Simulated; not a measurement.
**CH6BFN2O: a short trajectory**

What does CH6BFN2O do in its first 25 fs with a Nosé-Hoover thermostat, with the temperature set to 1500 K?

Computed with an electronic-structure code, Gaussian basis. Level: revPBE/def2-SVP with D4 dispersion.

### 1 The relaxed structure

The structure was relaxed beforehand with PBE0-D4 in a triple-zeta def2 set.

SMILES `NB(O)NCF`, 12 atoms, charge 0, spin multiplicity 1.

Atoms are counted from 1 here; the program's logs count them from 0.

Bond lengths: N1–B2 1.409 Å, N1–H7 1.004 Å, N1–H8 1.003 Å, B2–O3 1.378 Å, B2–N4 1.442 Å, O3–H9 0.958 Å, N4–C5 1.400 Å, N4–H10 1.006 Å, C5–F6 1.406 Å, C5–H11 1.092 Å, C5–H12 1.092 Å. Angles: B2–N1–H7 120.5°, B2–N1–H8 122.9°, H7–N1–H8 114.3°, N1–B2–O3 118.1°, N1–B2–N4 121.0°, O3–B2–N4 121.0°, B2–O3–H9 113.7°, B2–N4–C5 123.7°, B2–N4–H10 119.1°, C5–N4–H10 114.7°, N4–C5–F6 112.7°, N4–C5–H11 110.5°, N4–C5–H12 111.4°, F6–C5–H11 105.8°, F6–C5–H12 106.0°, H11–C5–H12 110.3°.

### 2 Dynamics

The input, in.yaml:

```yaml
crystal:
  periodic: [false, false, false]
  atoms:
    - {symbol: N, position_ang: [-0.499571, -1.410957, 0.681344]}
    - {symbol: B, position_ang: [0.549888, -0.474386, 0.601600]}
    - {symbol: O, position_ang: [1.688568, -0.712819, 1.339526]}
    - {symbol: N, position_ang: [0.450701, 0.679706, -0.256787]}
    - {symbol: C, position_ang: [-0.626435, 0.915709, -1.119238]}
    - {symbol: F, position_ang: [-1.771907, 1.373304, -0.444968]}
    - {symbol: H, position_ang: [-0.402967, -2.238201, 1.241806]}
    - {symbol: H, position_ang: [-1.445633, -1.191018, 0.429985]}
    - {symbol: H, position_ang: [2.430511, -0.160016, 1.093034]}
    - {symbol: H, position_ang: [1.014773, 1.488884, -0.056707]}
    - {symbol: H, position_ang: [-0.925488, -0.008635, -1.618322]}
    - {symbol: H, position_ang: [-0.385641, 1.683229, -1.857373]}
basis:
  gaussian: {orbitals: def2-SVP}
hamiltonian: {xc: {name: revPBE}, dispersion: d4}
md: {timestep: 0.5 fs, n_steps: 50, ensemble: nvt_nose_hoover, temperature: 1500, initial_velocities: maxwell_boltzmann, seed: 863}
```

On the command line:

```sh
dft run in.yaml --threads 4 --pin off --events-out ev --progress --plain --max-ram 10444MiB
```

Output:

```text
Functional definition: revPBE
  name "revPBE"
  cite "Zhang & Yang, Phys. Rev. Lett. 80, 890 (1998) doi:10.1103/PhysRevLett.80.890"
  cite "Perdew, Burke & Ernzerhof, Phys. Rev. Lett. 77, 3865 (1996) doi:10.1103/PhysRevLett.77.3865"
  parameter kappa = 1.245
  parameter beta = 0.06672455060314922
  exchange = pbe_x(kappa = kappa, mu = beta*pi^2/3)
  correlation = pbe_c(beta = beta)
1295 factors; their error is unknown
mean field evaluation 1: about -9534.2249 eV, gradient 8.5e1 eV
mean field evaluation 2: about -9510.7141 eV, gradient 1.3e2 eV
mean field evaluation 4: about -9548.1333 eV, gradient 7.5e0 eV
mean field evaluation 8: about -9548.1736 eV, gradient 2.8e-1 eV
mean field evaluation 16: about -9548.1738 eV, gradient 8.2e-5 eV
mean field -9548.17379247 eV, -350.8889148888 hartree, gradient 9.7e-6 eV, S^2 0.000000; 0 other end points of the search recorded, 0 dependent functions left out
the calculation of the forces begins
reference -9548.17383350 eV, -350.8889163966 hartree; 24, 24 occupied and 90, 90 virtual orbitals, 1295 factors
md step     0: t =     0.00 fs  T =  1500.0 K  F+E_penalty+E_count = -9548.91080968 eV  E_kin = 1.938900 eV  conserved = -9546.97190969 eV  (29 SCF iters)
these checks for a lower state are left out or cut short: starts, cluster_reference, orbital_swaps, neighbouring_geometries, increment
1295 factors; their error is unknown
mean field -9548.11008307 eV, -350.8865736114 hartree, gradient 1.7e-5 eV, S^2 0.000000; 0 other end points of the search recorded, 0 dependent functions left out
the calculation of the forces begins
reference -9548.11012380 eV, -350.8865751081 hartree; 24, 24 occupied and 90, 90 virtual orbitals, 1295 factors
md step     1: t =     0.50 fs  T =  1450.3 K  F+E_penalty+E_count = -9548.84446494 eV  E_kin = 1.874692 eV  conserved = -9546.96977292 eV  (31 SCF iters, 5 dispersion substeps)
these checks for a lower state are left out or cut short: starts, cluster_reference, orbital_swaps, neighbouring_geometries, increment
1295 factors; their error is unknown
mean field evaluation 32: about -9547.9620 eV, gradient 1.7e-5 eV
mean field -9547.96202638 eV, -350.8811326282 hartree, gradient 1.7e-5 eV, S^2 0.000000; 0 other end points of the search recorded, 0 dependent functions left out
the calculation of the forces begins
reference -9547.96206702 eV, -350.8811341219 hartree; 24, 24 occupied and 90, 90 virtual orbitals, 1295 factors
md step     2: t =     1.00 fs  T =  1338.0 K  F+E_penalty+E_count = -9548.69369496 eV  E_kin = 1.729560 eV  conserved = -9546.96413928 eV  (32 SCF iters, 5 dispersion substeps)
[... from here on, the SCF cycles and remarks between the steps are left out ...]
md step     3: t =     1.50 fs  T =  1225.1 K  F+E_penalty+E_count = -9548.54285433 eV  E_kin = 1.583531 eV  conserved = -9546.95934026 eV  (31 SCF iters, 5 dispersion substeps)
md step     4: t =     2.00 fs  T =  1161.4 K  F+E_penalty+E_count = -9548.46124940 eV  E_kin = 1.501186 eV  conserved = -9546.96010500 eV  (31 SCF iters, 5 dispersion substeps)
md step     5: t =     2.50 fs  T =  1140.6 K  F+E_penalty+E_count = -9548.43904842 eV  E_kin = 1.474377 eV  conserved = -9546.96475433 eV  (31 SCF iters, 5 dispersion substeps)
md step     6: t =     3.00 fs  T =  1115.1 K  F+E_penalty+E_count = -9548.40914649 eV  E_kin = 1.441315 eV  conserved = -9546.96797215 eV  (31 SCF iters, 5 dispersion substeps)
md step     7: t =     3.50 fs  T =  1046.8 K  F+E_penalty+E_count = -9548.32061169 eV  E_kin = 1.353102 eV  conserved = -9546.96772352 eV  (31 SCF iters, 5 dispersion substeps)
md step     8: t =     4.00 fs  T =   933.7 K  F+E_penalty+E_count = -9548.17202694 eV  E_kin = 1.206951 eV  conserved = -9546.96537682 eV  (31 SCF iters, 5 dispersion substeps)
md step     9: t =     4.50 fs  T =   799.3 K  F+E_penalty+E_count = -9547.99547207 eV  E_kin = 1.033125 eV  conserved = -9546.96274435 eV  (31 SCF iters, 5 dispersion substeps)
md step    10: t =     5.00 fs  T =   672.8 K  F+E_penalty+E_count = -9547.83003896 eV  E_kin = 0.869726 eV  conserved = -9546.96081495 eV  (31 SCF iters, 5 dispersion substeps)
md step    11: t =     5.50 fs  T =   577.4 K  F+E_penalty+E_count = -9547.70565358 eV  E_kin = 0.746383 eV  conserved = -9546.95988326 eV  (31 SCF iters, 5 dispersion substeps)
md step    12: t =     6.00 fs  T =   524.7 K  F+E_penalty+E_count = -9547.63738311 eV  E_kin = 0.678202 eV  conserved = -9546.95991353 eV  (32 SCF iters, 5 dispersion substeps)
md step    13: t =     6.50 fs  T =   514.8 K  F+E_penalty+E_count = -9547.62533664 eV  E_kin = 0.665438 eV  conserved = -9546.96076549 eV  (32 SCF iters, 5 dispersion substeps)
md step    14: t =     7.00 fs  T =   538.0 K  F+E_penalty+E_count = -9547.65669613 eV  E_kin = 0.695443 eV  conserved = -9546.96227923 eV  (31 SCF iters, 5 dispersion substeps)
md step    15: t =     7.50 fs  T =   576.6 K  F+E_penalty+E_count = -9547.70842862 eV  E_kin = 0.745369 eV  conserved = -9546.96427671 eV  (32 SCF iters, 5 dispersion substeps)
md step    16: t =     8.00 fs  T =   607.8 K  F+E_penalty+E_count = -9547.75066155 eV  E_kin = 0.785641 eV  conserved = -9546.96646562 eV  (31 SCF iters, 5 dispersion substeps)
md step    17: t =     8.50 fs  T =   608.0 K  F+E_penalty+E_count = -9547.75234263 eV  E_kin = 0.785903 eV  conserved = -9546.96814109 eV  (31 SCF iters, 5 dispersion substeps)
md step    18: t =     9.00 fs  T =   562.9 K  F+E_penalty+E_count = -9547.69349267 eV  E_kin = 0.727650 eV  conserved = -9546.96781351 eV  (31 SCF iters, 5 dispersion substeps)
md step    19: t =     9.50 fs  T =   484.2 K  F+E_penalty+E_count = -9547.58758766 eV  E_kin = 0.625821 eV  conserved = -9546.96399973 eV  (32 SCF iters, 5 dispersion substeps)
md step    20: t =    10.00 fs  T =   420.0 K  F+E_penalty+E_count = -9547.49887121 eV  E_kin = 0.542915 eV  conserved = -9546.95843563 eV  (32 SCF iters, 5 dispersion substeps)
md step    21: t =    10.50 fs  T =   430.7 K  F+E_penalty+E_count = -9547.51093472 eV  E_kin = 0.556717 eV  conserved = -9546.95694890 eV  (31 SCF iters, 5 dispersion substeps)
md step    22: t =    11.00 fs  T =   530.4 K  F+E_penalty+E_count = -9547.64442844 eV  E_kin = 0.685610 eV  conserved = -9546.96185635 eV  (31 SCF iters, 5 dispersion substeps)
md step    23: t =    11.50 fs  T =   666.8 K  F+E_penalty+E_count = -9547.82640324 eV  E_kin = 0.861887 eV  conserved = -9546.96796256 eV  (31 SCF iters, 5 dispersion substeps)
md step    24: t =    12.00 fs  T =   769.4 K  F+E_penalty+E_count = -9547.96105591 eV  E_kin = 0.994556 eV  conserved = -9546.97046068 eV  (31 SCF iters, 5 dispersion substeps)
md step    25: t =    12.50 fs  T =   802.0 K  F+E_penalty+E_count = -9548.00151955 eV  E_kin = 1.036697 eV  conserved = -9546.96937120 eV  (31 SCF iters, 5 dispersion substeps)
md step    26: t =    13.00 fs  T =   769.6 K  F+E_penalty+E_count = -9547.95624349 eV  E_kin = 0.994734 eV  conserved = -9546.96667137 eV  (31 SCF iters, 5 dispersion substeps)
md step    27: t =    13.50 fs  T =   699.5 K  F+E_penalty+E_count = -9547.86219242 eV  E_kin = 0.904118 eV  conserved = -9546.96383158 eV  (31 SCF iters, 5 dispersion substeps)
md step    28: t =    14.00 fs  T =   623.9 K  F+E_penalty+E_count = -9547.76169073 eV  E_kin = 0.806483 eV  conserved = -9546.96152543 eV  (31 SCF iters, 5 dispersion substeps)
md step    29: t =    14.50 fs  T =   570.4 K  F+E_penalty+E_count = -9547.69047673 eV  E_kin = 0.737332 eV  conserved = -9546.95999012 eV  (31 SCF iters, 5 dispersion substeps)
md step    30: t =    15.00 fs  T =   557.7 K  F+E_penalty+E_count = -9547.67282730 eV  E_kin = 0.720890 eV  conserved = -9546.95930462 eV  (31 SCF iters, 5 dispersion substeps)
md step    31: t =    15.50 fs  T =   594.2 K  F+E_penalty+E_count = -9547.71962991 eV  E_kin = 0.768020 eV  conserved = -9546.95953403 eV  (31 SCF iters, 5 dispersion substeps)
md step    32: t =    16.00 fs  T =   676.9 K  F+E_penalty+E_count = -9547.82710712 eV  E_kin = 0.874901 eV  conserved = -9546.96076990 eV  (31 SCF iters, 5 dispersion substeps)
md step    33: t =    16.50 fs  T =   790.5 K  F+E_penalty+E_count = -9547.97554067 eV  E_kin = 1.021809 eV  conserved = -9546.96306058 eV  (31 SCF iters, 3 dispersion substeps)
md step    34: t =    17.00 fs  T =   907.7 K  F+E_penalty+E_count = -9548.12919870 eV  E_kin = 1.173262 eV  conserved = -9546.96617778 eV  (31 SCF iters, 3 dispersion substeps)
md step    35: t =    17.50 fs  T =   992.7 K  F+E_penalty+E_count = -9548.24109859 eV  E_kin = 1.283168 eV  conserved = -9546.96921740 eV  (31 SCF iters, 3 dispersion substeps)
md step    36: t =    18.00 fs  T =  1013.6 K  F+E_penalty+E_count = -9548.26815984 eV  E_kin = 1.310207 eV  conserved = -9546.97036599 eV  (31 SCF iters, 3 dispersion substeps)
md step    37: t =    18.50 fs  T =   962.5 K  F+E_penalty+E_count = -9548.19844018 eV  E_kin = 1.244120 eV  conserved = -9546.96786440 eV  (31 SCF iters, 3 dispersion substeps)
md step    38: t =    19.00 fs  T =   871.1 K  F+E_penalty+E_count = -9548.07407553 eV  E_kin = 1.126011 eV  conserved = -9546.96268177 eV  (31 SCF iters, 3 dispersion substeps)
md step    39: t =    19.50 fs  T =   796.7 K  F+E_penalty+E_count = -9547.97344657 eV  E_kin = 1.029776 eV  conserved = -9546.95928644 eV  (31 SCF iters, 3 dispersion substeps)
md step    40: t =    20.00 fs  T =   776.6 K  F+E_penalty+E_count = -9547.94776125 eV  E_kin = 1.003840 eV  conserved = -9546.96050304 eV  (31 SCF iters, 3 dispersion substeps)
md step    41: t =    20.50 fs  T =   800.9 K  F+E_penalty+E_count = -9547.98156872 eV  E_kin = 1.035185 eV  conserved = -9546.96396113 eV  (31 SCF iters, 3 dispersion substeps)
md step    42: t =    21.00 fs  T =   831.9 K  F+E_penalty+E_count = -9548.02308681 eV  E_kin = 1.075337 eV  conserved = -9546.96638149 eV  (31 SCF iters, 3 dispersion substeps)
md step    43: t =    21.50 fs  T =   838.8 K  F+E_penalty+E_count = -9548.03145119 eV  E_kin = 1.084195 eV  conserved = -9546.96699353 eV  (31 SCF iters, 3 dispersion substeps)
md step    44: t =    22.00 fs  T =   809.6 K  F+E_penalty+E_count = -9547.99206308 eV  E_kin = 1.046529 eV  conserved = -9546.96638565 eV  (31 SCF iters, 3 dispersion substeps)
md step    45: t =    22.50 fs  T =   748.2 K  F+E_penalty+E_count = -9547.91032295 eV  E_kin = 0.967118 eV  conserved = -9546.96513415 eV  (32 SCF iters, 3 dispersion substeps)
md step    46: t =    23.00 fs  T =   667.2 K  F+E_penalty+E_count = -9547.80312338 eV  E_kin = 0.862444 eV  conserved = -9546.96361195 eV  (32 SCF iters, 3 dispersion substeps)
md step    47: t =    23.50 fs  T =   583.6 K  F+E_penalty+E_count = -9547.69268615 eV  E_kin = 0.754425 eV  conserved = -9546.96210254 eV  (32 SCF iters, 3 dispersion substeps)
md step    48: t =    24.00 fs  T =   514.9 K  F+E_penalty+E_count = -9547.60173294 eV  E_kin = 0.665543 eV  conserved = -9546.96085301 eV  (32 SCF iters, 3 dispersion substeps)
md step    49: t =    24.50 fs  T =   475.5 K  F+E_penalty+E_count = -9547.54927960 eV  E_kin = 0.614607 eV  conserved = -9546.96009765 eV  (32 SCF iters, 3 dispersion substeps)
these checks for a lower state are left out or cut short: starts, cluster_reference, orbital_swaps, neighbouring_geometries, increment
1295 factors; their error is unknown
mean field -9546.81872838 eV, -350.8391172017 hartree, gradient 2.3e-5 eV, S^2 0.000000; 0 other end points of the search recorded, 0 dependent functions left out
the calculation of the forces begins
reference -9546.81877116 eV, -350.8391187740 hartree; 24, 24 occupied and 90, 90 virtual orbitals, 1295 factors
1295 factors; their error is unknown
mean field evaluation 416: about -9501.6170 eV, gradient 1.4e2 eV
mean field -9546.81872838 eV, -350.8391172017 hartree, gradient 2.8e-5 eV, S^2 0.000000; 1 other end points of the search recorded, 0 dependent functions left out
the calculation of the forces begins
reference -9546.81877116 eV, -350.8391187740 hartree; 24, 24 occupied and 90, 90 virtual orbitals, 1295 factors
md step    50: t =    25.00 fs  T =   474.1 K  F+E_penalty+E_count = -9547.54672466 eV  E_kin = 0.612834 eV  conserved = -9546.96006937 eV  (32 SCF iters, 3 dispersion substeps)
Total energy: -9547.54676744 eV, -350.8658721439 hartree
Atom 0 at    -0.469521    -1.337864     0.750052 Å, force    -2.506509    -4.428630     0.381907 eV/Å
Atom 1 at     0.542077    -0.487912     0.591424 Å, force     3.368634     2.217210     0.520172 eV/Å
Atom 2 at     1.695042    -0.779131     1.452099 Å, force     1.487733     2.170160    -4.444130 eV/Å
Atom 3 at     0.516856     0.659863    -0.360353 Å, force     0.940275     1.986741     1.003614 eV/Å
Atom 4 at    -0.644180     1.071974    -1.161627 Å, force    -0.000129    -4.306183     0.387253 eV/Å
Atom 5 at    -1.850059     1.314155    -0.439590 Å, force     0.572995     1.050007     0.248681 eV/Å
Atom 6 at    -0.236376    -2.371509     0.925988 Å, force    -0.724524     1.981323    -0.049388 eV/Å
Atom 7 at    -1.363452    -1.147844     0.328743 Å, force    -0.686382    -0.217226    -0.214336 eV/Å
Atom 8 at     2.422559    -0.412649     0.732815 Å, force    -1.625811    -1.243491     2.772525 eV/Å
Atom 9 at     1.217605     1.399089    -0.024086 Å, force    -1.372747    -0.629893    -0.740127 eV/Å
Atom 10 at    -0.929881    -0.010111    -1.531747 Å, force     0.417558     1.729782    -0.690577 eV/Å
Atom 11 at    -0.496311     1.827689    -1.988811 Å, force     0.128907    -0.309800     0.824407 eV/Å
Dipole moment:     0.171258    -0.028825    -0.469211 e Å
```

Wall time 33 s (4 threads of Intel Xeon 6975P-C, shared host).

### 3 The trajectory

Every 4 steps, with energies from the start:

```csv
time (fs),T (K),potential (meV),conserved (meV),N1–B2 (Å)
0.0,1500,0.0,0.00,1.409
2.0,1161,449.6,11.81,1.469
4.0,934,738.8,6.53,1.519
6.0,525,1273.4,12.00,1.557
8.0,608,1160.1,5.44,1.581
10.0,420,1411.9,13.47,1.587
12.0,769,949.8,1.45,1.575
14.0,624,1149.1,10.38,1.547
16.0,677,1083.7,11.14,1.508
18.0,1014,642.6,1.54,1.462
20.0,777,963.0,11.41,1.412
22.0,810,918.7,5.52,1.366
24.0,515,1309.1,11.06,1.336
```

Positions (Å) and forces (eV/Å) at 25.0 fs:

```xyz
12

N    -0.470   -1.338    0.750   -2.507   -4.429    0.382
B     0.542   -0.488    0.591    3.369    2.217    0.520
O     1.695   -0.779    1.452    1.488    2.170   -4.444
N     0.517    0.660   -0.360    0.940    1.987    1.004
C    -0.644    1.072   -1.162    0.000   -4.306    0.387
F    -1.850    1.314   -0.440    0.573    1.050    0.249
H    -0.236   -2.372    0.926   -0.725    1.981   -0.049
H    -1.363   -1.148    0.329   -0.686   -0.217   -0.214
H     2.423   -0.413    0.733   -1.626   -1.243    2.773
H     1.218    1.399   -0.024   -1.373   -0.630   -0.740
H    -0.930   -0.010   -1.532    0.418    1.730   -0.691
H    -0.496    1.828   -1.989    0.129   -0.310    0.824
```

### 4 Summary of results

| quantity | value |
| --- | --- |
| length | 50 steps of 0.5 fs |
| temperature, first and last frame | 1500, 474 K |
| temperature, second half | mean 737 K, from 474 to 1014 K |
| swing of the potential | 1412 meV |
| largest change of the conserved energy | 14.96 meV |
| range of N1–B2 | 1.331 to 1.587 Å |

**Reading.** From 1500 K at the start the temperature swings between 420 and 1500 K: with 12 atoms it has no steady value yet; starting near a minimum, about half of the kinetic energy flows into the potential. The conserved energy moves by 14.96 meV, 1.1 % of the potential's swing, so the step is short enough for this stretch. N1–B2 swings most, by 0.26 Å; no bond breaks. A run of 25 fs gives no averages.
